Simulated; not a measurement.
The system is DyRh.

```
Dy Rh
1.0
     3.39400    0.00000    0.00000
     0.00000    3.39400    0.00000
     0.00000    0.00000    3.39400
Dy Rh
1 1
Direct
  0.00867 0.00982 0.00581
  0.50264 0.49329 0.50369
```

The cell isn't the ideal one: atoms moved at random, drawn with an rms of 0.05 Å.

A run of the program on this cell left the log below. Logs are shortened: lines on timing, memory, paths and dates and some standing lists are left out, and cuts for length are marked.

```text
Warning: RAYON_NUM_THREADS=2 ignored (pool sized by the plan → 2); use --threads N
Engine: dft, x86_64-unknown-linux-gnu
Pseudopotentials: kind: paw
Pseudopotential: Dy, paw, valence charge 20, recommended cutoff 420 eV (normal), Dy.paw
Pseudopotential: Rh, paw, valence charge 17, recommended cutoff 420 eV (normal), Rh.paw
Functional definition: PBE
  parameter kappa = 0.804
  parameter beta = 0.06672455060314922
  exchange = pbe_x(kappa = kappa, mu = beta*pi^2/3)
  correlation = pbe_c(beta = beta)
Crystal: 2 atoms, lattice volume = 39.096 Å³
Basis set: ecut = 420 eV, 751 PW (Γ), exchange–correlation on 48×48×48 points (8 copies of the dense FFT grid, shifted against one another)
Bands: 26, of which v1, the nominal top of the filled ones, is band 19 counted from 1 (18 counted from 0)
Symmetry: 1 space group operations
Space group: P1 (ITA 1), of the structure as read, at distance tolerance 3.4e-5 Å
Magnetic group: BNS 1.1 (UNI 1), of the structure as read, at distance tolerance 3.4e-5 Å
k-points: 260 of 512 (time reversal used)
Non-local potential: Dy, projectors of the file, l = 0: 3, l = 1: 2, l = 2: 2, l = 3: 3
Non-local potential: Rh, projectors of the file, l = 0: 3, l = 1: 2, l = 2: 2, l = 3: 1
PAW form: soft (Blöchl's): semilocal exchange-correlation on the pseudo side does not see the compensation charge
PAW one-centre angular grid: Dy, 590 points (default); XC on 64 Gauss nodes
PAW one-centre angular grid: Rh, 590 points (default); XC on 64 Gauss nodes
Initial density: superposition of atomic densities (chi_scale 0.1, normalization cell, long waves kept (reshape's long-wave potential 0.00 eV rms))
Starting moments: Σ|m| = 5.6 μB on 2 of 2 sites
[... 32 lines left out ...]
SCF iter  24: F=—  HF=-17009.662700 eV  |F-HF|=—  |Δ(HF+E_count)|=   5.69e-8  Δρ=3.42e-6 (↑3.30e-6 ↓3.42e-6)  dr2=2.17e-8  dr2_m=2.20e-10  M=4.806 μB ∫|m|=4.844 μB  β_m=1.00  ethr=2.75e-11  ⟨swp⟩=2.1  Hψ=23526  notcnv=0  defer=315
SCF iter  25: F=-17009.662700 eV  HF=-17009.662700 eV  |F-HF|=3.24e-10  |Δ(HF+E_count)|=   7.46e-9  Δρ=1.91e-6 (↑1.15e-6 ↓1.91e-6)  dr2=2.97e-9  dr2_m=2.27e-10  M=4.806 μB ∫|m|=4.844 μB  ethr=2.75e-11  ⟨swp⟩=6.3  Hψ=54617  notcnv=0
SCF 1 converged in 25 iterations: F = -17009.662700 eV  dr2 = 2.97e-9
  greatest PAW one-centre occupation: 1.000 electrons in one spin orbital (limit 2), on the Rh atom at site 1 (counted from 0), in its partial waves of l = 0
SCF converged after 25 iterations
Magnetization: 4.8061 μB (20.9031 up, 16.0969 down)
Absolute magnetization: 4.8437 μB (∫|ρ↑−ρ↓|, with the PAW one-centre terms)
Spin contamination: 0.0695 ħ² per cell (⟨S²⟩ above its minimum at these occupations)
Per-site moments (μB) at R_I (Å): [(4.7553061638633265, 1.192609952380555), (-0.0022958015819711797, 1.192609952380555)]
Free energy (F): -17009.662700 eV
Harris-Foulkes:  -17009.662700 eV  (|F-HF|=3.24e-10)
Internal energy: -17009.610429 eV  (E = F + TS)
E sigma→0 (E₀):  -17009.636565 eV
Entropy (-TS):   -0.052272 eV (-26.136 meV/atom)
Fermi energy:    17.836951 eV
--- Per-component energies (eV) ---
  E_band       = -44.891353
  E_kinetic    = 948.872589
  E_local      = -4732.162004  (includes V_loc(G=0)·N_el)
  E_nonlocal   = 1123.808328
  E_hartree    = 1854.367537
  E_xc         = -408.118867
  E_vxc        = -492.999540  (∫ρ·V_xc dr)
  E_paw        = -10493.525538  (= ΣΔE_a)
  E_vpaw       = -601.145120  (= ΣTr[D̂ρ^β])
  E_aug_tail   = 0.000912  (compensation charges beyond the density's cutoff)
  E_ewald      = -5302.853385
  E_smearing   = -0.052272  (= −TS)
  E_closure    = 0.000000  (closes the sum)
  Σ components = -17009.662700   (vs F -17009.662700, Δ=0.00e0)
--- Forces (eV/Å), atoms counted from 1 ---
  atom   1  Dy    -0.08204995    -0.22830405    -0.02713597
  atom   2  Rh     0.08205153     0.22830831     0.02713653
  max |Σ_I F_I| component: 4.26e-6 eV/Å
--- Stress (GPa, compression-positive) ---
        3.141781      -0.035132      -0.073308
       -0.034479       3.055590      -0.060824
       -0.073526      -0.061743       3.153032
  P = ⅓ Tr σ = 3.1168 GPa (31.168 kbar)
--- Band table (eV; the first three rows and the last of 520) ---
  k-point 0 ↑: bands = ["-60.1478", "-28.9186", "-28.0627", "-28.0619", "-28.0611", "-4.5058", "-4.5052", "-4.4625", "11.8071", "13.9063", "13.9190", "14.2317", "14.3093", "14.3123", "14.3465", "14.8684", "15.0329", "15.0362", "16.1726", "16.1799", "16.1809", "20.3258", "20.3528", "24.5918", "24.5927", "24.6100"]
  k-point 1 ↑: bands = ["-60.1476", "-28.9194", "-28.0624", "-28.0616", "-28.0591", "-4.5906", "-4.5003", "-4.4687", "12.1275", "13.9110", "14.1017", "14.2584", "14.3035", "14.3465", "14.4037", "14.8376", "15.0214", "15.0316", "16.1743", "16.1886", "16.2645", "20.0843", "20.4297", "23.3836", "23.3916", "24.4600"]
  k-point 2 ↑: bands = ["-60.1471", "-28.9215", "-28.0611", "-28.0604", "-28.0549", "-4.8120", "-4.4883", "-4.4591", "13.0010", "13.9031", "14.2681", "14.2803", "14.3034", "14.6320", "14.6737", "14.7784", "15.0201", "15.0321", "16.1875", "16.2212", "16.4606", "19.4642", "20.2827", "21.9051", "21.9226", "24.1397"]
  k-point 259 ↓: bands = ["-60.1422", "-28.0876", "-28.0873", "-28.0867", "-26.7252", "-3.5347", "-3.5342", "-3.5048", "15.6301", "15.6304", "15.6322", "17.1675", "17.1737", "17.1764", "17.2135", "17.2156", "17.5203", "17.7043", "17.7048", "18.5976", "18.6893", "18.8002", "18.8004", "23.5995", "26.6577", "26.6587"]
```

Question: What input gives this log?

Answer: Single point with PBE, collinear spin, ferromagnetic start. The files as run (others can give the same):

input.yaml
```yaml
crystal:
  lattice:
    - [3.394, 0.0, 0.0]
    - [0.0, 3.394, 0.0]
    - [0.0, 0.0, 3.394]
  atoms:
    - { symbol: Dy, position: [0.008667, 0.009816, 0.005807], spin: 5.0 }
    - { symbol: Rh, position: [0.50264, 0.493294, 0.503689], spin: 0.6 }
hamiltonian:
  xc: pbe
  pseudopotentials: { kind: paw }
magnetization:
  spin_polarized: true
kpoints:
  mp_grid: { grid: [8, 8, 8] }
scf:
  occupations: { method: fermi_dirac, width: 0.05 }
output:
  forces: true
  stress: true
  eigenvalues: true
```

Potentials or basis: built-in PAW.
Run with:
```bash
$ dft run input.yaml --threads 2 --pin off --max-ram 5120MiB --backend cpu --events-out ev --progress --plain --runs-dir out
```

Caveat: the magnetic or orbital state may not be the lowest; spin-orbit coupling is left out, which moves the levels of the heavy elements; without U or exact exchange the f levels are misplaced, which can shift volumes.

Run time: the PBE single point behind this (2 atoms in its input) needed 2.2 min on 2 threads of Intel Xeon at 2.7 GHz, with a peak memory of 0.72 GiB. The host was shared, so the time is rough. The program was a development build.
